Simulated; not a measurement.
**TaGa3: guest atoms put in**

The task, for TaGa3: relax the crystal and test it as a host for H.

Method: DFT PBE, scalar-relativistic, plane waves, PAW.

8 further runs of the same task are left out: 3 that didn't finish, 5 set aside as unsound or not needed.

## 1. The structure to begin with

The structure is tetragonal, space group I4/mmm (No. 139). The conventional cell has a = 3.790 Å, b = 3.790 Å, c = 8.940 Å, α = 90.00°, β = 90.00°, γ = 90.00°. Ta (site symmetry 4/mmm) is surrounded by 12 Ga at 2.68 to 2.93 Å. Ga (site symmetry 4/mmm) has 4 Ta at 2.68 Å and 8 Ga at 2.93 Å as nearest neighbours. Ga (site symmetry -4m2) is surrounded by 8 Ga at 2.68 to 2.93 Å and 4 Ta at 2.93 Å.

Structure file:

```
Ta Ga
1.0
    -1.89500    1.89500    4.47000
     1.89500   -1.89500    4.47000
     1.89500    1.89500   -4.47000
Ta Ga
1 3
Cartesian
  0.0000 0.0000 0.0000
  0.0000 0.0000 4.4700
  0.0000 1.8950 2.2350
  1.8950 0.0000 2.2350
```

The structure comes from the Crystallography Open Database.

## 2. A first look at the start

input.yaml reads:

```yaml
crystal:
  lattice:
    - [-1.895, 1.895, 4.47]
    - [1.895, -1.895, 4.47]
    - [1.895, 1.895, -4.47]
  atoms:
    - { symbol: Ta, position: [0.0, 0.0, 0.0] }
    - { symbol: Ga, position: [0.5, 0.5, 0.0] }
    - { symbol: Ga, position: [0.75, 0.25, 0.5] }
    - { symbol: Ga, position: [0.25, 0.75, 0.5] }
basis:
  ecutwfc: 420
kpoints:
  mp_grid: { grid: [6, 6, 6] }
hamiltonian:
  xc: pbe
scf:
  occupations: { method: gaussian, width: 0.1 }
output:
  forces: true
  stress: true
  eigenvalues: true
```

Started as:

```sh
> dft run input.yaml --threads 2 --pin off --max-ram 5120MiB --backend cpu --events-out ev --progress --plain --runs-dir out
```

The program printed (excerpt; [...] marks lines left out):

```text
[...]
SCF converged after 6 iterations
Free energy (F): -21281.944285 eV
[...]
E sigma→0 (E₀):  -21281.941261 eV
Entropy (-TS):   -0.006048 eV (-1.512 meV/atom)
Fermi energy:    14.893870 eV
[...]
--- Forces (eV/Å), atoms counted from 1 ---
  atom   1  Ta    -0.00000000     0.00000000    -0.00000000
  atom   2  Ga     0.00000000     0.00000000     0.00000000
  atom   3  Ga     0.00000000    -0.00000000     0.00000000
  atom   4  Ga    -0.00000000    -0.00000000     0.00000000
[...]
--- Stress (GPa, compression-positive) ---
        2.459931       0.000000       0.000000
        0.000000       2.459931      -0.000000
        0.000000       0.000000      -3.786084
  P = ⅓ Tr σ = 0.3779 GPa (3.779 kbar)
--- Band table (eV; the first three rows and the last of 30) ---
[...]
```

Wall time 2 s (2 threads of Intel Xeon Platinum 8259CL at 2.50GHz (Skylake/Cascade Lake), shared host); peak memory 0.44 GiB.

Read-out: pressure 0.4 GPa, largest force 0.00 eV/Å, gap on this mesh none (metal). The gap decides the next run's mesh: 14×14×14 points.

## 3. Relaxing cell and atoms

Changes to input.yaml since step 2:

```diff
@@ -13,3 +13,3 @@
 kpoints:
-  mp_grid: { grid: [6, 6, 6] }
+  mp_grid: { grid: [14, 14, 14] }
 hamiltonian:
@@ -22 +22,6 @@
   eigenvalues: true
+relax:
+  adjacent_minimum: "off"
+  f_tol: 0.02
+  max_steps: 70
+  cell: { stress_tol: 0.1 }
```

Started as:

```sh
> dft run input.yaml --threads 2 --pin off --max-ram 5120MiB --backend cpu --events-out ev --progress --plain --runs-dir out
```

The program printed:

```text
Warning: RAYON_NUM_THREADS=2 ignored (pool sized by the plan → 2); use --threads N
Engine: dft, x86_64-unknown-linux-gnu
Pseudopotentials: kind: paw
Pseudopotential: Ta, paw, valence charge 13, recommended cutoff 420 eV (normal), Ta.paw
Pseudopotential: Ga, paw, valence charge 13, recommended cutoff 420 eV (normal), Ga.paw
Functional definition: PBE
  parameter kappa = 0.804
  parameter beta = 0.06672455060314922
  exchange = pbe_x(kappa = kappa, mu = beta*pi^2/3)
  correlation = pbe_c(beta = beta)
Crystal: 4 atoms, lattice volume = 64.208 Å³
Basis set: ecut = 420 eV, 1267 PW (Γ), exchange–correlation on 72×72×72 points (8 copies of the dense FFT grid, shifted against one another)
Bands: 32, of which v1, the nominal top of the filled ones, is band 26 counted from 1 (25 counted from 0)
Symmetry: 16 space group operations
Space group: I4/mmm (ITA 139), of the structure as read, at distance tolerance 4.0e-5 Å
k-points: 244 of 2744
Non-local potential: Ta, projectors of the file, l = 0: 3, l = 1: 2, l = 2: 2, l = 3: 1
Non-local potential: Ga, projectors of the file, l = 0: 2, l = 1: 2, l = 2: 3, l = 3: 1
PAW form: soft (Blöchl's): semilocal exchange-correlation on the pseudo side does not see the compensation charge
PAW one-centre angular grid: Ta, 590 points (default); XC on 64 Gauss nodes
PAW one-centre angular grid: Ga, 590 points (default); XC on 64 Gauss nodes
Initial density: superposition of atomic densities (neutral atoms: chi_scale 0, normalization atom), corrected by the library's trained network
Initial wavefunctions: pseudopotential atomic-orbital guess
Functional: x = pbe(κ = 0.804, μ = 0.2195149727645171), c = pbe(β = 0.06672455060314922)
SCF iter   1: F=—  HF=-21281.942010 eV  |F-HF|=—  |Δ(HF+E_count)|=         —  Δρ=3.25e-3  dr2=8.99e-3  ethr=1.77e-3  ⟨swp⟩=5.7  Hψ=34964  notcnv=0
preconditioner: auto → Kerker (q_TF=auto, 2.634 Å⁻¹)  [metal: Δε(μ)=0.026 eV  Ē_g=14.474 eV  σ=0.100 eV  W_gap=0.15  n_scr=14 (ndim 8)  ℏωp=30.7 eV  f_vac=0.000  D(μ)=0.89/eV (n_scr^D=2)]
SCF iter   2: F=—  HF=-21281.940949 eV  |F-HF|=—  |Δ(HF+E_count)|=   1.06e-3  Δρ=1.57e-3  dr2=1.33e-3  ethr=1.73e-5  ⟨swp⟩=1.1  Hψ=9806  notcnv=0
SCF iter   3: F=—  HF=-21281.940901 eV  |F-HF|=—  |Δ(HF+E_count)|=   4.77e-5  Δρ=5.36e-4  dr2=2.18e-4  ethr=2.55e-6  ⟨swp⟩=2.0  Hψ=12049  notcnv=0
SCF iter   4: F=—  HF=-21281.940849 eV  |F-HF|=—  |Δ(HF+E_count)|=   5.16e-5  Δρ=2.23e-4  dr2=3.74e-5  ethr=4.19e-7  ⟨swp⟩=2.0  Hψ=12817  notcnv=0
SCF iter   5: F=—  HF=-21281.940842 eV  |F-HF|=—  |Δ(HF+E_count)|=   7.78e-6  Δρ=4.85e-5  dr2=1.71e-6  ethr=7.19e-8  ⟨swp⟩=2.3  Hψ=11849  notcnv=0
SCF iter   6: F=-21281.940841 eV  HF=-21281.940842 eV  |F-HF|=9.31e-8  |Δ(HF+E_count)|=   3.62e-8  Δρ=1.15e-5  dr2=5.54e-8  ethr=1.92e-10  ⟨swp⟩=6.5  Hψ=38630  notcnv=0
SCF 1 converged in 6 iterations: F = -21281.940841 eV  dr2 = 5.54e-8
relax step   1: F+E_penalty+E_count = -21281.94084149 eV  Δ(F+E_penalty+E_count) = +0.000e0 eV  max|allowed force component| = 1.908e-17 eV/Å  Δτ_max = 0.0000 Å  P = +0.290 GPa  Ω = 64.208 Å³  (6 SCF iters, dr2 threshold 1.00e-7 eV, accepted)
Crystal: 4 atoms, lattice volume = 63.449 Å³
Basis set: ecut = 420 eV, 1283 PW (Γ), exchange–correlation on 72×72×72 points (8 copies of the dense FFT grid, shifted against one another)
Initial density: handed on by an earlier stage of this run
Initial wavefunctions: those handed on with the density
iter 1 solved again at ethr=3.29e-5 eV; its pass at ethr=3.10e-3 eV (dr2=1.71e-2 eV) is discarded
SCF iter   1: F=—  HF=-21281.959012 eV  |F-HF|=—  |Δ(HF+E_count)|=         —  Δρ=4.40e-3  dr2=1.77e-2  ethr=3.29e-5  ⟨swp⟩=1.5  Hψ=45903  notcnv=0
preconditioner: auto → Kerker (q_TF=auto, 2.639 Å⁻¹)  [metal: Δε(μ)=0.009 eV  Ē_g=14.551 eV  σ=0.100 eV  W_gap=0.05  n_scr=14 (ndim 8)  ℏωp=30.9 eV  f_vac=0.000  D(μ)=0.85/eV (n_scr^D=2)]
SCF iter   2: F=—  HF=-21281.955510 eV  |F-HF|=—  |Δ(HF+E_count)|=   3.50e-3  Δρ=2.75e-3  dr2=7.97e-3  ethr=3.29e-5  ⟨swp⟩=1.0  Hψ=7810  notcnv=0
SCF iter   3: F=—  HF=-21281.953039 eV  |F-HF|=—  |Δ(HF+E_count)|=   2.47e-3  Δρ=5.30e-4  dr2=1.79e-4  ethr=1.53e-5  ⟨swp⟩=2.0  Hψ=11492  notcnv=0
SCF iter   4: F=—  HF=-21281.953013 eV  |F-HF|=—  |Δ(HF+E_count)|=   2.61e-5  Δρ=2.68e-4  dr2=3.93e-5  ethr=3.44e-7  ⟨swp⟩=2.0  Hψ=13896  notcnv=0
SCF iter   5: F=—  HF=-21281.952987 eV  |F-HF|=—  |Δ(HF+E_count)|=   2.66e-5  Δρ=1.10e-4  dr2=1.25e-5  ethr=7.55e-8  ⟨swp⟩=2.0  Hψ=11491  notcnv=0
SCF iter   6: F=—  HF=-21281.952982 eV  |F-HF|=—  |Δ(HF+E_count)|=   4.41e-6  Δρ=2.65e-5  dr2=1.03e-6  ethr=2.41e-8  ⟨swp⟩=2.0  Hψ=13140  notcnv=0
SCF iter   7: F=-21281.952982 eV  HF=-21281.952982 eV  |F-HF|=1.19e-7  |Δ(HF+E_count)|=   3.05e-7  Δρ=9.68e-6  dr2=5.35e-8  ethr=7.69e-10  ⟨swp⟩=6.7  Hψ=40385  notcnv=0
SCF 2 converged in 7 iterations: F = -21281.952982 eV  dr2 = 5.35e-8
relax step   2: F+E_penalty+E_count = -21281.95298173 eV  Δ(F+E_penalty+E_count) = -1.214e-2 eV  max|allowed force component| = 4.163e-17 eV/Å  Δτ_max = 0.0000 Å  P = +1.459 GPa  Ω = 63.449 Å³  energy of the carried Pulay correction = +4.240e-4 eV  (7 SCF iters, dr2 threshold 4.00e-7 eV, accepted)
Crystal: 4 atoms, lattice volume = 64.195 Å³
iter 1 solved again at ethr=7.35e-6 eV; its pass at ethr=3.10e-3 eV (dr2=3.82e-3 eV) is discarded
SCF iter   1: F=—  HF=-21281.966658 eV  |F-HF|=—  |Δ(HF+E_count)|=         —  Δρ=1.88e-3  dr2=3.44e-3  ethr=7.35e-6  ⟨swp⟩=2.0  Hψ=42517  notcnv=0
preconditioner: auto → Kerker (q_TF=auto, 2.634 Å⁻¹)  [metal: Δε(μ)=0.011 eV  Ē_g=14.521 eV  σ=0.100 eV  W_gap=0.06  n_scr=14 (ndim 8)  ℏωp=30.7 eV  f_vac=0.000  D(μ)=1.00/eV (n_scr^D=2)]
SCF iter   2: F=—  HF=-21281.965974 eV  |F-HF|=—  |Δ(HF+E_count)|=   6.85e-4  Δρ=1.12e-3  dr2=1.31e-3  ethr=6.62e-6  ⟨swp⟩=1.2  Hψ=7853  notcnv=0
SCF iter   3: F=—  HF=-21281.965600 eV  |F-HF|=—  |Δ(HF+E_count)|=   3.74e-4  Δρ=3.08e-4  dr2=9.22e-5  ethr=2.53e-6  ⟨swp⟩=2.1  Hψ=12570  notcnv=0
SCF iter   4: F=—  HF=-21281.965553 eV  |F-HF|=—  |Δ(HF+E_count)|=   4.70e-5  Δρ=1.52e-4  dr2=1.85e-5  ethr=1.77e-7  ⟨swp⟩=2.0  Hψ=13476  notcnv=0
SCF iter   5: F=—  HF=-21281.965547 eV  |F-HF|=—  |Δ(HF+E_count)|=   5.53e-6  Δρ=4.96e-5  dr2=2.31e-6  ethr=3.55e-8  ⟨swp⟩=2.0  Hψ=13064  notcnv=0
SCF iter   6: F=-21281.965546 eV  HF=-21281.965546 eV  |F-HF|=4.40e-8  |Δ(HF+E_count)|=   6.21e-7  Δρ=1.06e-5  dr2=9.97e-8  ethr=7.69e-10  ⟨swp⟩=6.9  Hψ=37137  notcnv=0
SCF 3 converged in 6 iterations: F = -21281.965546 eV  dr2 = 9.97e-8
relax step   3: F+E_penalty+E_count = -21281.96554640 eV  Δ(F+E_penalty+E_count) = -1.256e-2 eV  max|allowed force component| = 8.674e-18 eV/Å  Δτ_max = 0.0000 Å  P = -0.004 GPa  Ω = 64.195 Å³  energy of the carried Pulay correction = +6.620e-5 eV  (6 SCF iters, dr2 threshold 4.00e-7 eV, accepted)
Crystal: 4 atoms, lattice volume = 64.187 Å³
iter 1 solved again at ethr=5.38e-9 eV; its pass at ethr=3.10e-3 eV (dr2=2.80e-6 eV) is discarded
SCF iter   1: F=—  HF=-21281.965574 eV  |F-HF|=—  |Δ(HF+E_count)|=         —  Δρ=7.37e-5  dr2=4.63e-6  ethr=5.38e-9  ⟨swp⟩=3.1  Hψ=41635  notcnv=0
preconditioner: auto → Kerker (q_TF=auto, 2.634 Å⁻¹)  [metal: Δε(μ)=0.013 eV  Ē_g=14.506 eV  σ=0.100 eV  W_gap=0.08  n_scr=14 (ndim 8)  ℏωp=30.7 eV  f_vac=0.000  D(μ)=0.98/eV (n_scr^D=2)]
SCF iter   2: F=—  HF=-21281.965573 eV  |F-HF|=—  |Δ(HF+E_count)|=   1.07e-6  Δρ=4.60e-5  dr2=2.02e-6  ethr=5.38e-9  ⟨swp⟩=1.0  Hψ=7817  notcnv=0
SCF iter   3: F=—  HF=-21281.965572 eV  |F-HF|=—  |Δ(HF+E_count)|=   5.94e-7  Δρ=9.22e-6  dr2=5.01e-8  ethr=3.89e-9  ⟨swp⟩=2.3  Hψ=10823  notcnv=0
SCF iter   4: F=-21281.965572 eV  HF=-21281.965572 eV  |F-HF|=1.07e-8  |Δ(HF+E_count)|=   1.92e-8  Δρ=4.37e-6  dr2=1.05e-8  ethr=6.54e-11  ⟨swp⟩=5.0  Hψ=32591  notcnv=0
SCF 4 converged in 4 iterations: F = -21281.965572 eV  dr2 = 1.05e-8
relax step   4: F+E_penalty+E_count = -21281.96557215 eV  Δ(F+E_penalty+E_count) = -2.575e-5 eV  max|allowed force component| = 1.561e-17 eV/Å  Δτ_max = 0.0000 Å  P = +0.008 GPa  Ω = 64.187 Å³  energy of the carried Pulay correction = +7.138e-5 eV  (4 SCF iters, dr2 threshold 3.40e-8 eV, accepted)
Initial wavefunctions: pseudopotential atomic-orbital guess (no wavefunctions were taken with the density)
iter 1 solved again at ethr=6.64e-9 eV; its pass at ethr=3.10e-3 eV (dr2=3.45e-6 eV) is discarded
SCF iter   1: F=—  HF=-21281.965262 eV  |F-HF|=—  |Δ(HF+E_count)|=         —  Δρ=3.72e-4  dr2=1.90e-6  ethr=6.64e-9  ⟨swp⟩=3.1  Hψ=57481  notcnv=0
preconditioner: auto → Kerker (q_TF=auto, 2.634 Å⁻¹)  [metal: Δε(μ)=0.013 eV  Ē_g=14.507 eV  σ=0.100 eV  W_gap=0.07  n_scr=14 (ndim 8)  ℏωp=30.7 eV  f_vac=0.000  D(μ)=0.98/eV (n_scr^D=2)]
SCF iter   2: F=—  HF=-21281.965451 eV  |F-HF|=—  |Δ(HF+E_count)|=   1.89e-4  Δρ=1.89e-4  dr2=4.98e-7  ethr=3.65e-9  ⟨swp⟩=1.0  Hψ=7808  notcnv=0
SCF iter   3: F=—  HF=-21281.965517 eV  |F-HF|=—  |Δ(HF+E_count)|=   6.56e-5  Δρ=3.86e-6  dr2=3.95e-9  ethr=9.57e-10  ⟨swp⟩=1.0  Hψ=7808  notcnv=0
SCF iter   4: F=—  HF=-21281.965517 eV  |F-HF|=—  |Δ(HF+E_count)|=   1.77e-9  Δρ=8.34e-7  dr2=6.78e-10  ethr=7.60e-12  ⟨swp⟩=2.0  Hψ=13139  notcnv=0
SCF iter   5: F=-21281.965517 eV  HF=-21281.965517 eV  |F-HF|=9.46e-11  |Δ(HF+E_count)|=  5.09e-11  Δρ=2.91e-7  dr2=1.42e-10  ethr=1.00e-12  ⟨swp⟩=4.2  Hψ=27668  notcnv=0
SCF 5 converged in 5 iterations: F = -21281.965517 eV  dr2 = 1.42e-10
relax step   5: F+E_penalty+E_count = -21281.96551663 eV  Δ(F+E_penalty+E_count) = +5.552e-5 eV  max|allowed force component| = 6.939e-18 eV/Å  Δτ_max = 0.0000 Å  P = +0.007 GPa  Ω = 64.187 Å³  stress off target by 1.35e-2 GPa  SCF on the basis re-selected at this cell (its energy is not comparable with the rows above)  (5 SCF iters)
basis re-selected at this cell: Δ(F+E_penalty+E_count) = +5.552e-5 eV, ΔP = -0.001 GPa vs the last step (what re-selecting the basis moved, of the pressure what is left beyond the Pulay correction that the steps carried, after the strain that the cell walked since its last selection, with what the two solves' SCF thresholds leave and, on support functions, any second-order correction that the steps lacked; it is no measure of the basis error at this ecutwfc). This SCF's stress stands 1.35e-2 GPa from its target on what of the cell is left free (relax.cell.stress_tol is 1.00e-1 GPa) and its largest allowed force component is 6.94e-18 eV/Å (relax.f_tol is 2.00e-2 eV/Å): within both
SCF converged after 5 iterations
Free energy (F): -21281.965517 eV
Harris-Foulkes:  -21281.965517 eV  (|F-HF|=9.46e-11)
Internal energy: -21281.960626 eV  (E = F + TS)
E sigma→0 (E₀):  -21281.963071 eV
Entropy (-TS):   -0.004891 eV (-1.223 meV/atom)
Fermi energy:    14.890907 eV
--- Per-component energies (eV) ---
  E_band       = -95.265413
  E_kinetic    = 716.013164
  E_local      = -5476.304039  (includes V_loc(G=0)·N_el)
  E_nonlocal   = 1285.824868
  E_hartree    = 2551.058942
  E_xc         = -428.040079
  E_vxc        = -381.188060  (∫ρ·V_xc dr)
  E_paw        = -14360.208608  (= ΣΔE_a)
  E_vpaw       = -1341.729215  (= ΣTr[D̂ρ^β])
  E_aug_tail   = -0.000174  (compensation charges beyond the density's cutoff)
  E_ewald      = -5570.304700
  E_smearing   = -0.004891  (= −TS)
  E_closure    = 0.000000  (closes the sum)
  Σ components = -21281.965517   (vs F -21281.965517, Δ=0.00e0)
--- Forces (eV/Å), atoms counted from 1 ---
  atom   1  Ta    -0.00000000     0.00000000     0.00000000
  atom   2  Ga     0.00000000     0.00000000    -0.00000000
  atom   3  Ga     0.00000000    -0.00000000     0.00000000
  atom   4  Ga     0.00000000     0.00000000     0.00000000
  max |Σ_I F_I| component: 2.52e-29 eV/Å
--- Stress (GPa, compression-positive) ---
        0.013533       0.000000       0.000000
        0.000000       0.013533      -0.000000
        0.000000       0.000000      -0.005993
  P = ⅓ Tr σ = 0.0070 GPa (0.070 kbar)
--- Band table (eV; the first three rows and the last of 244) ---
  k-point 0: bands = ["-53.4549", "-20.0471", "-20.0471", "-19.8672", "-0.7080", "-0.6215", "-0.5750", "-0.5083", "-0.5083", "-0.4718", "-0.4659", "-0.4238", "-0.4238", "-0.4112", "-0.2066", "-0.2066", "-0.2066", "-0.1614", "-0.0126", "2.6900", "9.6796", "11.1801", "12.1075", "12.4340", "12.4340", "14.3295", "15.3825", "16.1794", "16.1794", "18.1401", "18.5490", "19.1144"]
  k-point 1: bands = ["-53.4548", "-20.0498", "-20.0491", "-19.8669", "-0.6945", "-0.6133", "-0.5657", "-0.5102", "-0.5051", "-0.4699", "-0.4652", "-0.4311", "-0.4094", "-0.4001", "-0.2178", "-0.2174", "-0.2008", "-0.1689", "-0.0310", "2.8085", "9.7745", "11.0322", "11.8051", "12.0163", "12.5977", "14.3992", "15.1004", "16.3410", "16.5982", "17.5728", "18.4339", "19.1851"]
  k-point 2: bands = ["-53.4546", "-20.0571", "-20.0549", "-19.8659", "-0.6643", "-0.5880", "-0.5448", "-0.5162", "-0.4910", "-0.4741", "-0.4589", "-0.4265", "-0.3840", "-0.3738", "-0.2492", "-0.2342", "-0.2060", "-0.1897", "-0.0742", "3.1615", "10.0282", "10.7605", "10.8535", "11.8071", "12.8640", "13.0449", "16.3795", "16.6973", "16.8784", "17.0171", "18.0268", "19.4914"]
  k-point 243: bands = ["-53.4549", "-20.0472", "-20.0472", "-19.8716", "-0.6857", "-0.6819", "-0.6468", "-0.6468", "-0.5451", "-0.4966", "-0.4820", "-0.4349", "-0.2514", "-0.2514", "-0.2384", "-0.2384", "-0.1630", "-0.1455", "-0.0126", "4.6260", "5.0940", "11.2840", "13.0179", "13.0179", "13.5588", "15.0303", "15.0303", "15.4216", "17.8788", "18.5915", "19.3272", "19.5928"]
--- Relaxed structure (4 steps of the walk, 4 accepted, 1 SCFs on fresh bases) ---
  F+E_penalty+E_count = -21281.96551663 eV   max|allowed force component| = 6.939e-18 eV/Å   (the final SCF, on the basis selected at the relaxed cell)
  cell:  # Å, volume = 64.1871 Å³
    - [-1.9146811560250392, 1.9146811560250392, 4.377187644318353]
    - [1.9146811560250392, -1.9146811560250392, 4.377187644318353]
    - [1.9146811560250392, 1.9146811560250392, -4.377187644318353]
  atoms:
    - { symbol: Ta, position: [-1.588002922482879e-35, 2.5884447636470932e-34, 2.4296444713988053e-34] }
    - { symbol: Ga, position: [0.49999999999999994, 0.49999999999999994, 1.4540501044596687e-34] }
    - { symbol: Ga, position: [0.75, 0.24999999999999994, 0.49999999999999994] }
    - { symbol: Ga, position: [0.24999999999999994, 0.75, 0.49999999999999994] }
```

Run time: 62 s. Hardware: 2 threads of Intel Xeon Platinum 8259CL at 2.50GHz (Skylake/Cascade Lake), shared host; peak memory 0.73 GiB.

Relaxation path:

```csv
step,energy from step 1 (eV/cell),largest force component (eV/Å),pressure (GPa),volume (Å³)
1,0.0000,0.0000,0.29,64.21
2,-0.0121,0.0000,1.46,63.45
3,-0.0247,0.0000,0.00,64.20
4,-0.0247,0.0000,0.01,64.19
5,-0.0247,0.0000,0.01,64.19
```

Step 1 is the start. Step 5 repeats the geometry before it on a plane-wave basis chosen anew for that cell, so its energy need not be comparable with the rows above.

Lengths and angles in the start's conventional setting:

|  | before | after | change |
| --- | --- | --- | --- |
| a (Å) | 3.790 | 3.829 | +1.0 % |
| b (Å) | 3.790 | 3.829 | +1.0 % |
| c (Å) | 8.940 | 8.754 | -2.1 % |
| volume (Å³/atom) | 16.05 | 16.05 | 0.0 % |
| shortest distance (Å) | 2.680 | 2.708 | +1.0 % |
| space group (0.01 Å) | I4/mmm | I4/mmm | same |

The run keeps the 16 symmetry operations of the start, so it could not have lowered the symmetry.

## 4. Variant: basis.precision f64, eigensolver.kind davidson

input.yaml reads:

```yaml
crystal:
  lattice:
    - [-1.914681156, 1.914681156, 4.3771876443]
    - [1.914681156, -1.914681156, 4.3771876443]
    - [1.914681156, 1.914681156, -4.3771876443]
  atoms:
    - { symbol: Ta, position: [0.0, 0.0, 0.0] }
    - { symbol: Ga, position: [0.5, 0.5, 0.0] }
    - { symbol: Ga, position: [0.75, 0.25, 0.5] }
    - { symbol: Ga, position: [0.25, 0.75, 0.5] }
basis:
  ecutwfc: 420
  precision: f64
kpoints:
  mp_grid: { grid: [14, 14, 14] }
hamiltonian:
  xc: pbe
scf:
  occupations: { method: gaussian, width: 0.1 }
  eigensolver: { kind: davidson }
output:
  forces: true
  eigenvalues: true
  stress: true
```

Started as:

```sh
> dft run input.yaml --threads 2 --pin off --max-ram 5120MiB --backend cpu --events-out ev --progress --plain --runs-dir out
```

The program printed (excerpt; [...] marks lines left out):

```text
Warning: RAYON_NUM_THREADS=2 ignored (pool sized by the plan → 2); use --threads N
[...]
[... 4 set-up lines as earlier in the session ...]
[...]
Crystal: 4 atoms, lattice volume = 64.187 Å³
[...]
--- Forces (eV/Å), atoms counted from 1 ---
  atom   1  Ta    -0.00000000     0.00000000    -0.00000000
  atom   2  Ga     0.00000000     0.00000000     0.00000000
  atom   3  Ga     0.00000000     0.00000000     0.00000000
  atom   4  Ga     0.00000000     0.00000000     0.00000000
[...]
--- Stress (GPa, compression-positive) ---
        0.013491       0.000000       0.000000
        0.000000       0.013491      -0.000000
        0.000000       0.000000      -0.005043
  P = ⅓ Tr σ = 0.0073 GPa (0.073 kbar)
--- Band table (eV; the first three rows and the last of 244) ---
[...]
```

Wall time 18 s (2 threads of Intel Xeon Platinum 8259CL at 2.50GHz (Skylake/Cascade Lake), shared host); peak memory 0.63 GiB.

| run | ending | energy change | pressure (GPa) | gap (eV) | force (eV/Å) | cycles | time |
| --- | --- | --- | --- | --- | --- | --- | --- |
| step 3 | converged | 0 | 0.0 | 0.00 | 0.00 | - | 62 s |
| variant | converged | 0.0 meV/atom | 0.0 | 0.00 | 0.00 | 7 | 18 s |

The changed arithmetic precision and solver doesn't alter the result here (within 0.5 meV/atom).

## 5. Next: 2 H put on empty site 1 in one host cell

The empty site lies 1.93 Å from the nearest host atom; the cell of 1 host cell is widened for the start only if the site is tight.

The cell holds 1 Ta, 3 Ga, 2 H: a = 5.147 Å, b = 5.147 Å, c = 5.147 Å, α = 136.32°, β = 136.32°, γ = 63.48°.

## 6. Quick check of gap, pressure and forces

input.yaml reads:

```yaml
crystal:
  lattice:
    - [-1.914681156, 1.914681156, 4.3771876443]
    - [1.914681156, -1.914681156, 4.3771876443]
    - [1.914681156, 1.914681156, -4.3771876443]
  atoms:
    - { symbol: Ta, position: [1.0, 0.0, 0.0] }
    - { symbol: Ga, position: [0.5, 0.5, 0.0] }
    - { symbol: Ga, position: [0.75, 0.25, 0.5] }
    - { symbol: Ga, position: [0.25, 0.75, 0.5] }
    - { symbol: H, position: [0.2777777778, 0.2777777778, 0.0] }
    - { symbol: H, position: [0.7222222222, 0.7222222222, 0.0] }
basis:
  ecutwfc: 420
kpoints:
  mp_grid: { grid: [6, 6, 6] }
hamiltonian:
  xc: pbe
scf:
  occupations: { method: gaussian, width: 0.1 }
output:
  forces: true
  stress: true
  eigenvalues: true
```

Started as:

```sh
> dft run input.yaml --threads 2 --pin off --max-ram 5120MiB --backend cpu --events-out ev --progress --plain --runs-dir out
```

The program printed (excerpt; [...] marks lines left out):

```text
Warning: RAYON_NUM_THREADS=2 ignored (pool sized by the plan → 2); use --threads N
[...]
[... 3 set-up lines as earlier in the session ...]
Pseudopotential: H, paw, valence charge 1, recommended cutoff 420 eV (normal), H.paw
[... 1 set-up line as earlier in the session ...]
[...]
Crystal: 6 atoms, lattice volume = 64.187 Å³
[...]
  atom   3  Ga     0.00000000    -0.00000000     0.00000000
  atom   4  Ga     0.00000000    -0.00000000     0.00000000
  atom   5  H      0.00000000    -0.00000000    -0.92956569
  atom   6  H      0.00000000    -0.00000000     0.92956569
[...]
--- Stress (GPa, compression-positive) ---
       22.176970       0.000000      -0.000000
        0.000000      22.176970       0.000000
       -0.000000       0.000000      10.161515
  P = ⅓ Tr σ = 18.1718 GPa (181.718 kbar)
--- Band table (eV; the first three rows and the last of 30) ---
[...]
```

Wall time 2.1 s (2 threads of Intel Xeon Platinum 8259CL at 2.50GHz (Skylake/Cascade Lake), shared host); peak memory 0.45 GiB.

The probe gives pressure 18.2 GPa, largest force 0.93 eV/Å, gap on this mesh none (metal). With stress or forces this large, a rough relaxation on a coarse mesh goes ahead of the careful one.

(Part 1 of 3 ends here.)
